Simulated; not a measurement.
# As2H2 (triplet): one geometry, many settings

Aim: run As2H2 (triplet) at one geometry under a spread of methods and options, and see what each costs and gives.

Computed with an electronic-structure code, Gaussian basis. Level: the settings change from run to run.

31 further runs of the same task are left out: 13 that didn't finish, 18 set aside as unsound or not needed.

## 1. The system

The geometry is a PBE0/def2-TZVP stationary point (not a proven minimum). No spin-orbit coupling is included. The filled d shell of As may be among the frozen orbitals whatever the setting's name suggests; the logs give the count.

4 atoms, charge 0, spin multiplicity 3.

Atoms are counted from 1 here; the program's logs count them from 0.

Bond lengths: As1–As2 2.420 Å, As1–H3 1.525 Å, As1–H4 1.525 Å. Angles: As2–As1–H3 94.1°, As2–As1–H4 94.1°, H3–As1–H4 92.3°.

Geometry (Å):

```xyz
4

As   -0.0467    0.0000    1.1915
As    0.0198    0.0000   -1.2272
H     1.0011   -1.0996    1.3286
H     1.0011    1.0996    1.3286
```

## 2. CASCI(4,5)/STO-3G

Input file in.yaml:

```yaml
crystal:
  periodic: [false, false, false]
  atoms:
    - {symbol: As, position_ang: [-0.046691, 0.000000, 1.191492]}
    - {symbol: As, position_ang: [0.019756, 0.000000, -1.227241]}
    - {symbol: H, position_ang: [1.001081, -1.099608, 1.328645]}
    - {symbol: H, position_ang: [1.001079, 1.099610, 1.328645]}
basis:
  gaussian: {orbitals: STO-3G, fitting: {mean_field: def2-universal-jkfit}}
magnetization: {spin_polarized: false, initial_magnetization: 2}
hamiltonian: {pseudopotentials: {relativity: none}}
correlation: {active_space: {window: {electrons: 4, orbitals: 5}, fixed_orbitals: true}}
scf: {lower_state_search: off}
output: {forces: true}
```

Launch:

```bash
> dft run in.yaml --threads 1 --pin off --events-out ev --progress --plain --max-ram 2393MiB
```

Standard output:

```text
Functional definition: HF
  name "HF"
  cite "Fock, Z. Phys. 61, 126 (1930) doi:10.1007/BF01340294"
  parent pbe
  exchange = exact_x
  correlation = 0
these checks for a lower state are left out or cut short: starts, cluster_reference, orbital_swaps, neighbouring_geometries, increment
568 factors; integrals over basis functions are off by at most 1.7e-2 eV
mean field evaluation 1: about -120266.5996 eV, gradient 5.3e0 eV
mean field evaluation 2: about -120266.9410 eV, gradient 1.4e0 eV
mean field evaluation 4: about -120266.9551 eV, gradient 6.9e-2 eV
mean field -120266.95514166 eV, -4419.7290815859 hartree, gradient 5.7e-7 eV, S^2 2.000000; 0 other end points of the search recorded, 0 dependent functions left out
reference -120266.95514166 eV, -4419.7290815859 hartree; 35, 33 occupied and 3, 5 virtual orbitals, 568 factors
state -120267.21454092 eV, -4419.7386143331 hartree
the calculation of the forces begins
mean field evaluation 8: about -120266.9551 eV, gradient 5.7e-7 eV
Total energy: -120267.21454092 eV, -4419.7386143331 hartree
Atom 0 at    -0.046691     0.000000     1.191492 Å, force     2.198593     0.000002     0.378852 eV/Å
Atom 1 at     0.019756     0.000000    -1.227241 Å, force     0.013106     0.000000    -0.063086 eV/Å
Atom 2 at     1.001081    -1.099608     1.328645 Å, force    -1.105851     1.180691    -0.157883 eV/Å
Atom 3 at     1.001079     1.099610     1.328645 Å, force    -1.105849    -1.180693    -0.157883 eV/Å
Dipole moment:     0.173598     0.000000    -0.062448 e Å
Checks for a lower state left out: starts, cluster_reference, orbital_swaps, neighbouring_geometries, increment
```

Wall time 4.6 s (1 thread of Intel Xeon at 2.50GHz, shared host).

From the report: 48 determinants; active occupations 1.97, 1.00, 1.00, 0.03, 0.00.

## 3. HF/cc-pVDZ

Input file in.yaml:

```yaml
crystal:
  periodic: [false, false, false]
  atoms:
    - {symbol: As, position_ang: [-0.046691, 0.000000, 1.191492]}
    - {symbol: As, position_ang: [0.019756, 0.000000, -1.227241]}
    - {symbol: H, position_ang: [1.001081, -1.099608, 1.328645]}
    - {symbol: H, position_ang: [1.001079, 1.099610, 1.328645]}
basis:
  gaussian: {orbitals: cc-pVDZ}
magnetization: {spin_polarized: false, initial_magnetization: 2}
hamiltonian: {xc: hf}
accuracy: high
output: {forces: true, orbitals: {seedname: orbitals}}
```

The command is unchanged.

Standard output:

```text
Functional definition: HF
  name "HF"
  cite "Fock, Z. Phys. 61, 126 (1930) doi:10.1007/BF01340294"
  parent pbe
  exchange = exact_x
  correlation = 0
1333 factors; integrals over basis functions are off by at most 4.5e-9 eV
mean field evaluation 1: about -121620.3488 eV, gradient 8.6e0 eV
mean field evaluation 2: about -121620.3586 eV, gradient 8.6e0 eV
mean field evaluation 4: about -121621.1389 eV, gradient 1.0e0 eV
mean field evaluation 8: about -121621.1451 eV, gradient 1.3e-3 eV
mean field -121621.14513801 eV, -4469.4946460487 hartree, gradient 4.8e-8 eV, S^2 2.000000; 0 other end points of the search recorded, 0 dependent functions left out
the calculation of the forces begins
reference -121621.14513801 eV, -4469.4946460487 hartree; 35, 33 occupied and 29, 31 virtual orbitals, 1333 factors
Total energy: -121621.14513801 eV, -4469.4946460487 hartree
Atom 0 at    -0.046691     0.000000     1.191492 Å, force     0.469807     0.000000     0.319624 eV/Å
Atom 1 at     0.019756     0.000000    -1.227241 Å, force    -0.049445    -0.000000    -0.404386 eV/Å
Atom 2 at     1.001081    -1.099608     1.328645 Å, force    -0.210181     0.078182     0.042381 eV/Å
Atom 3 at     1.001079     1.099610     1.328645 Å, force    -0.210181    -0.078182     0.042381 eV/Å
Dipole moment:     0.089806     0.000000     0.038135 e Å
```

It took 18 s on 1 thread of Intel Xeon at 2.50GHz, shared host.

## 4. BCCD(T) on ROHF/def2-mTZVP

Changes to in.yaml since step 3:

```diff
@@ -8,6 +8,5 @@
 basis:
-  gaussian: {orbitals: cc-pVDZ}
+  gaussian: {orbitals: def2-mTZVP}
 magnetization: {spin_polarized: false, initial_magnetization: 2}
-hamiltonian: {xc: hf}
-accuracy: high
-output: {forces: true, orbitals: {seedname: orbitals}}
+correlation: {method: bccd_t, electrons: outside_noble_gas}
+output: {forces: true}
```

Launched as before.

Standard output:

```text
Functional definition: HF
  name "HF"
  cite "Fock, Z. Phys. 61, 126 (1930) doi:10.1007/BF01340294"
  parent pbe
  exchange = exact_x
  correlation = 0
820 factors; integrals over basis functions are off by at most 8.5e-4 eV
mean field evaluation 1: about -121621.6290 eV, gradient 8.9e0 eV
mean field evaluation 2: about -121621.6293 eV, gradient 8.9e0 eV
mean field evaluation 4: about -121622.4747 eV, gradient 1.6e0 eV
mean field evaluation 8: about -121622.4838 eV, gradient 1.3e-3 eV
mean field evaluation 16: about -121622.4838 eV, gradient 1.3e-6 eV
mean field evaluation 32: about -121620.5470 eV, gradient 5.3e0 eV
mean field evaluation 64: about -121617.1189 eV, gradient 3.5e0 eV
mean field -121622.48381300 eV, -4469.5438414474 hartree, gradient 1.3e-6 eV, S^2 2.000000; 2 other end points of the search recorded, 0 dependent functions left out
determinant -121622.48381300 eV, -4469.5438414474 hartree, with singles and doubles -121628.28644684 eV, -4469.7570843076 hartree
determinant -121619.70922889 eV, -4469.4418773620 hartree, with singles and doubles -121625.56762836 eV, -4469.6571695715 hartree
determinant -121619.48304295 eV, -4469.4335651821 hartree, with singles and doubles -121625.34541082 eV, -4469.6490032275 hartree
28 core orbitals not correlated: weight in the atoms' cores, before any rotation towards them, 1.000 or more for the frozen orbitals, at most 0.000 for the correlated occupied ones
reference -121622.48381300 eV, -4469.5438414474 hartree; 7, 5 occupied and 43, 45 virtual orbitals, 820 factors
second order -4.77974736 eV of doubles, -0.08124567 eV of singles
cycle   1  -5.77287311 eV  change   -2.3e-1 eV  update   1.5e-2
cycle   2  -5.77939600 eV  change   -6.5e-3 eV  update   3.9e-3
cycle   3  -5.77943170 eV  change   -3.6e-5 eV  update   1.9e-3
cycle   4  -5.77928161 eV  change    1.5e-4 eV  update   9.3e-4
cycle   5  -5.77897962 eV  change    3.0e-4 eV  update   4.0e-4
cycle   6  -5.77903108 eV  change   -5.1e-5 eV  update   1.4e-4
cycle   7  -5.77907535 eV  change   -4.4e-5 eV  update   6.0e-5
cycle   8  -5.77907193 eV  change    3.4e-6 eV  update   2.9e-5
cycle   9  -5.77906277 eV  change    9.2e-6 eV  update   1.3e-5
cycle  10  -5.77906104 eV  change    1.7e-6 eV  update   5.5e-6
cycle  11  -5.77906171 eV  change   -6.6e-7 eV  update   2.4e-6
cycle  12  -5.77906208 eV  change   -3.7e-7 eV  update   1.2e-6
perturbative correction -0.19090007 eV, -0.0070154481 hartree
the calculation of the forces begins
Total energy: -121628.45377515 eV, -4469.7632335098 hartree
Atom 0 at    -0.046691     0.000000     1.191492 Å, force    -0.317385    -0.000000     0.390093 eV/Å
Atom 1 at     0.019756     0.000000    -1.227241 Å, force    -0.016002    -0.000000    -0.502544 eV/Å
Atom 2 at     1.001081    -1.099608     1.328645 Å, force     0.166694    -0.199967     0.056225 eV/Å
Atom 3 at     1.001079     1.099610     1.328645 Å, force     0.166693     0.199967     0.056225 eV/Å
Dipole moment:     0.108922     0.000000     0.049077 e Å
```

It took 60 s on 1 thread of Intel Xeon at 2.50GHz, shared host; peak memory 0.41 GiB.

From the report: correlation -5.9700 eV; largest double amplitude 0.07.

## 5. CCSDT on UHF/cc-pVDZ

Changes to in.yaml since step 4:

```diff
@@ -8,5 +8,5 @@
 basis:
-  gaussian: {orbitals: def2-mTZVP}
-magnetization: {spin_polarized: false, initial_magnetization: 2}
-correlation: {method: bccd_t, electrons: outside_noble_gas}
-output: {forces: true}
+  gaussian: {orbitals: cc-pVDZ}
+magnetization: {spin_polarized: true, initial_magnetization: 2}
+correlation: {method: ccsdt, electrons: outside_noble_gas}
+scf: {lower_state_search: full}
```

The command is unchanged.

Standard output:

```text
Functional definition: HF
  name "HF"
  cite "Fock, Z. Phys. 61, 126 (1930) doi:10.1007/BF01340294"
  parent pbe
  exchange = exact_x
  correlation = 0
1286 factors; integrals over basis functions are off by at most 1.6e-7 eV
mean field evaluation 1: about -121620.3574 eV, gradient 7.3e0 eV
mean field evaluation 2: about -121620.3857 eV, gradient 7.4e0 eV
mean field evaluation 4: about -121621.2691 eV, gradient 9.6e-1 eV
mean field evaluation 8: about -121621.2934 eV, gradient 7.2e-3 eV
mean field evaluation 16: about -121621.2376 eV, gradient 9.6e-1 eV
mean field evaluation 32: about -121621.2933 eV, gradient 4.7e-2 eV
mean field evaluation 64: about -121618.5897 eV, gradient 2.0e-2 eV
mean field -121621.29344719 eV, -4469.5000963108 hartree, gradient 2.8e-6 eV, S^2 2.021473; 4 other end points of the search recorded, 0 dependent functions left out
determinant -121621.29344719 eV, -4469.5000963108 hartree, with singles and doubles -121627.16305974 eV, -4469.7158005933 hartree
determinant -121618.58973790 eV, -4469.4007368268 hartree, with singles and doubles -121624.41763747 eV, -4469.6149081858 hartree
determinant -121618.35732356 eV, -4469.3921957574 hartree, with singles and doubles -121624.19142127 eV, -4469.6065948937 hartree
28 core orbitals not correlated: weight in the atoms' cores, before any rotation towards them, 1.000 or more for the frozen orbitals, at most 0.000 for the correlated occupied ones
reference -121621.29344719 eV, -4469.5000963108 hartree; 7, 5 occupied and 29, 31 virtual orbitals, 1286 factors
second order -4.87938604 eV of doubles, -0.00000000 eV of singles
cycle   1  -5.58265639 eV  change   -7.0e-1 eV  update   8.0e-2
cycle   2  -5.98530802 eV  change   -4.0e-1 eV  update   3.4e-2
cycle   3  -6.06378082 eV  change   -7.8e-2 eV  update   1.6e-2
cycle   4  -6.06058217 eV  change    3.2e-3 eV  update   7.1e-3
cycle   5  -6.06367292 eV  change   -3.1e-3 eV  update   3.8e-3
cycle   6  -6.06383106 eV  change   -1.6e-4 eV  update   2.1e-3
cycle   7  -6.06380163 eV  change    2.9e-5 eV  update   9.9e-4
cycle   8  -6.06477624 eV  change   -9.7e-4 eV  update   4.8e-4
cycle   9  -6.06475294 eV  change    2.3e-5 eV  update   2.1e-4
cycle  10  -6.06455542 eV  change    2.0e-4 eV  update   1.0e-4
cycle  11  -6.06462025 eV  change   -6.5e-5 eV  update   5.1e-5
cycle  12  -6.06466641 eV  change   -4.6e-5 eV  update   2.8e-5
cycle  13  -6.06469005 eV  change   -2.4e-5 eV  update   1.3e-5
cycle  14  -6.06468260 eV  change    7.4e-6 eV  update   7.1e-6
cycle  15  -6.06467551 eV  change    7.1e-6 eV  update   3.6e-6
cycle  16  -6.06467637 eV  change   -8.6e-7 eV  update   1.7e-6
cycle  17  -6.06467743 eV  change   -1.1e-6 eV  update   9.1e-7
Total energy: -121627.35812463 eV, -4469.7229690957 hartree
```

Run time: 56 s. Hardware: 1 thread of Intel Xeon at 2.50GHz, shared host.

From the report: ⟨S²⟩ of the determinant 2.021 (pure triplet: 2.00); correlation -6.0647 eV; T1 0.017; largest double amplitude 0.08.

## 6. NEVPT2(8,7)/cc-pVDZ

Changes to in.yaml since step 5:

```diff
@@ -9,4 +9,4 @@
   gaussian: {orbitals: cc-pVDZ}
-magnetization: {spin_polarized: true, initial_magnetization: 2}
-correlation: {method: ccsdt, electrons: outside_noble_gas}
-scf: {lower_state_search: full}
+magnetization: {spin_polarized: false, initial_magnetization: 2}
+correlation: {method: sc_nevpt2, electrons: outside_noble_gas, active_space: {window: {electrons: 8, orbitals: 7}}}
+output: {forces: true}
```

Launched as before.

Standard output:

```text
Functional definition: HF
  name "HF"
  cite "Fock, Z. Phys. 61, 126 (1930) doi:10.1007/BF01340294"
  parent pbe
  exchange = exact_x
  correlation = 0
744 factors; integrals over basis functions are off by at most 1.2e-3 eV
mean field evaluation 1: about -121620.3590 eV, gradient 8.6e0 eV
mean field evaluation 2: about -121620.3599 eV, gradient 8.6e0 eV
mean field evaluation 4: about -121621.1382 eV, gradient 1.0e0 eV
mean field evaluation 8: about -121621.1450 eV, gradient 1.1e-3 eV
mean field -121621.14501093 eV, -4469.4946413786 hartree, gradient 1.8e-6 eV, S^2 2.000000; 0 other end points of the search recorded, 0 dependent functions left out
reference -121621.14501093 eV, -4469.4946413786 hartree; 35, 33 occupied and 29, 31 virtual orbitals, 744 factors
state -121622.07115769 eV, -4469.5286766445 hartree
state -121622.07115769 eV, -4469.5286766445 hartree; corrected -121626.20025439 eV, -4469.6804181491 hartree
state -121622.06722342 eV, -4469.5285320626 hartree
state -121622.06722342 eV, -4469.5285320626 hartree; corrected -121626.24067082 eV, -4469.6819034258 hartree
state -121622.06722342 eV, -4469.5285320626 hartree; corrected -121626.24067082 eV, -4469.6819034258 hartree
the calculation of the forces begins
WARN: the results are in doubt because the forces break the atoms' symmetry
WARN: the results are in doubt because another end's mean lies 0.004 eV lower, and its corrected mean 0.040 eV higher
Total energy: -121626.24067082 eV, -4469.6819034258 hartree
Atom 0 at    -0.046691     0.000000     1.191492 Å, force    -0.158078     0.289946     0.666567 eV/Å
Atom 1 at     0.019756     0.000000    -1.227241 Å, force     0.018370     0.001100    -0.685949 eV/Å
Atom 2 at     1.001081    -1.099608     1.328645 Å, force     0.208484    -0.243672     0.029051 eV/Å
Atom 3 at     1.001079     1.099610     1.328645 Å, force    -0.068776    -0.047373    -0.009669 eV/Å
Dipole moment:     0.102557    -0.001343     0.042595 e Å
In doubt: the forces break the atoms' symmetry
In doubt: another end's mean lies 0.004 eV lower, and its corrected mean 0.040 eV higher
```

Run time: 63 s. Hardware: 1 thread of Intel Xeon at 2.50GHz, shared host.

From the report: 1,225 determinants; active occupations 1.99, 1.97, 1.96, 1.00, 1.00, 0.04, 0.03. Mind the lines of doubt at the end of the log.

## 7. CASSCF(8,7)/cc-pVDZ

Changes to in.yaml since step 6:

```diff
@@ -10,3 +10,4 @@
 magnetization: {spin_polarized: false, initial_magnetization: 2}
-correlation: {method: sc_nevpt2, electrons: outside_noble_gas, active_space: {window: {electrons: 8, orbitals: 7}}}
+correlation: {active_space: {window: {electrons: 8, orbitals: 7}}}
+scf: {lower_state_search: full}
 output: {forces: true}
```

Launched as before.

Standard output:

```text
Functional definition: HF
  name "HF"
  cite "Fock, Z. Phys. 61, 126 (1930) doi:10.1007/BF01340294"
  parent pbe
  exchange = exact_x
  correlation = 0
744 factors; integrals over basis functions are off by at most 1.2e-3 eV
mean field evaluation 1: about -121620.3590 eV, gradient 8.6e0 eV
mean field evaluation 2: about -121620.3599 eV, gradient 8.6e0 eV
mean field evaluation 4: about -121621.1382 eV, gradient 1.0e0 eV
mean field evaluation 8: about -121621.1450 eV, gradient 1.1e-3 eV
mean field evaluation 16: about -121565.6144 eV, gradient 6.3e1 eV
mean field evaluation 32: about -121621.0951 eV, gradient 2.1e0 eV
mean field evaluation 64: about -121588.7280 eV, gradient 4.6e1 eV
mean field -121621.14501093 eV, -4469.4946413786 hartree, gradient 1.8e-6 eV, S^2 2.000000; 5 other end points of the search recorded, 0 dependent functions left out
reference -121621.14501093 eV, -4469.4946413786 hartree; 35, 33 occupied and 29, 31 virtual orbitals, 744 factors
state -121622.07269412 eV, -4469.5287331070 hartree
2 active orbitals were swapped for others, from the solution at -121622.06864194 eV, -4469.5285841922 hartree to that at -121622.07269412 eV, -4469.5287331070 hartree; typed "places" are swapped only where nearly empty or full, and so, without "given_window_search", are "orbital_numbers", "shells" and a window whose orbitals a file names under [Active]
the calculation of the forces begins
Total energy: -121622.07269412 eV, -4469.5287331070 hartree
Atom 0 at    -0.046691     0.000000     1.191492 Å, force    -0.387796    -0.000000     0.230915 eV/Å
Atom 1 at     0.019756     0.000000    -1.227241 Å, force    -0.025839    -0.000000    -0.368049 eV/Å
Atom 2 at     1.001081    -1.099608     1.328645 Å, force     0.206818    -0.299276     0.068567 eV/Å
Atom 3 at     1.001079     1.099610     1.328645 Å, force     0.206817     0.299276     0.068567 eV/Å
Dipole moment:     0.110417     0.000000     0.051367 e Å
```

Wall time 75 s (1 thread of Intel Xeon at 2.50GHz, shared host).

From the report: 1,225 determinants; active occupations 2.00, 1.98, 1.97, 1.00, 1.00, 0.03, 0.03.

## 8. The runs in one table

Where basis and cores are those of an earlier UCCSDT(Q)/cc-pVDZ run (-121627.3683 eV), and the state is the same kind, the miss against it is given. † marks a result that the program doubts.

| level | correlated | functions | energy (eV) | from UCCSDT(Q) (meV) | time |
| --- | --- | --- | --- | --- | --- |
| CASCI(4,5)/STO-3G |  | 38 | -120267.2145 |  | 4.6 s |
| HF/cc-pVDZ |  | 64 | -121621.1451 | 6223.2 | 18 s |
| BCCD(T) on ROHF/def2-mTZVP | outside noble gas | 78 | -121628.4538 |  | 60 s |
| CCSDT on UHF/cc-pVDZ | outside noble gas | 64 | -121627.3581 | 10.2 | 56 s |
| NEVPT2(8,7)/cc-pVDZ † | outside noble gas | 64 | -121626.2407 | 1127.7 | 63 s |
| CASSCF(8,7)/cc-pVDZ |  | 64 | -121622.0727 | 5295.6 | 75 s |

## 9. Summary of results

| quantity | value |
| --- | --- |
| runs | 6 |
| quickest | CASCI(4,5)/STO-3G, 4.6 s |
| slowest | CASSCF(8,7)/cc-pVDZ, 75 s |

Total energies in different bases, with other cores or another treatment of relativity can't be set against each other. CASSCF(8,7)/cc-pVDZ took 16 times as long as CASCI(4,5)/STO-3G; the jobs differ in more than the method. Among the correlated runs with a miss given, it spans +10 to +1128 meV. Hartree-Fock, CASSCF and CASCI lack dynamic correlation by design.
